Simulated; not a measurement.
This script drives the program through its Python package.

`y3mg_dfpt.py`
```python
"""DFPT phonons of Y3Mg."""

from dataclasses import dataclass
from pathlib import Path

import dft as az
from ase import Atoms
import numpy as np


@dataclass
class Settings:
    functional: str = "pbesol"
    cutoff_ev: int = 470
    filling: str = "fermi_dirac"
    sigma: float = 0.1
    kgrid: tuple[int, ...] = (10, 10, 4)


cfg = Settings()

atoms = Atoms(
    ["Y", "Y", "Y", "Mg"],
    scaled_positions=[
        [0.0, 0.0, 0.5],
        [1 / 3, 2 / 3, 0.248949],
        [1 / 3, 2 / 3, 0.751051],
        [0.0, 0.0, 0.0],
    ],
    cell=[
        [3.53643068, 0.0, 0.0],
        [-1.76821534, 3.0626388, 0.0],
        [0.0, 0.0, 11.471279],
    ],
    pbc=True,
)
system = az.Crystal.from_ase(atoms)

job = (
    system.calculation()
    .functional(cfg.functional)
    .basis(cfg.cutoff_ev)
    .occupations(cfg.filling, width=cfg.sigma)
    .kpoints(*cfg.kgrid)
    .phonons("dfpt", points=[(0, 0, 0), (0.5, 0.5, 0.5), (0.5, 0.5, 0)])
)
out = job.run(runs_dir="runs")
ph = out.phonons

for q in ph.qpoints:
    print("q =", np.round(q.q_frac, 3), "1/cm:", " ".join(f"{w:.1f}" for w in q.omega_inv_cm))
```

It is started by `python y3mg_dfpt.py`. How long does it take on 1 thread of Arm Neoverse V1 (shared host), and how much memory does it need?

It took about 20 min, with a peak of 1.9 GiB, for 1 run of the engine.

```console
$ python y3mg_dfpt.py
RunWarning: eigensolver did not converge (k=9): 1 band(s) unlocked after 20 sweeps at ethr=1.00e-12 eV (lowest unlocked band 29, counted from 0; max residual 1.68e-5 eV among the unlocked bands, [...]
q = [0. 0. 0.] 1/cm: -0.0 0.0 0.0 47.6 47.6 73.0 73.0 91.0 95.2 95.2 121.2 166.9
q = [0.5 0.5 0.5] 1/cm: 59.2 76.2 77.6 83.2 109.7 123.5 125.8 126.1 135.7 141.9 151.7 162.0
q = [0.5 0.5 0. ] 1/cm: 61.3 64.3 77.7 96.3 108.8 115.9 121.7 132.8 138.4 139.0 151.5 162.9
```
(Warnings from the package without file and line, shortened.)

What to keep in mind:
- The cell isn't relaxed first, so the values belong to this volume.
- The structure comes from a database of computed cells and needn't be a stable or known phase.
- The structure is taken as given; imaginary modes can come from an unrelaxed or unstable start. Phonons of metals also depend on mesh and smearing.
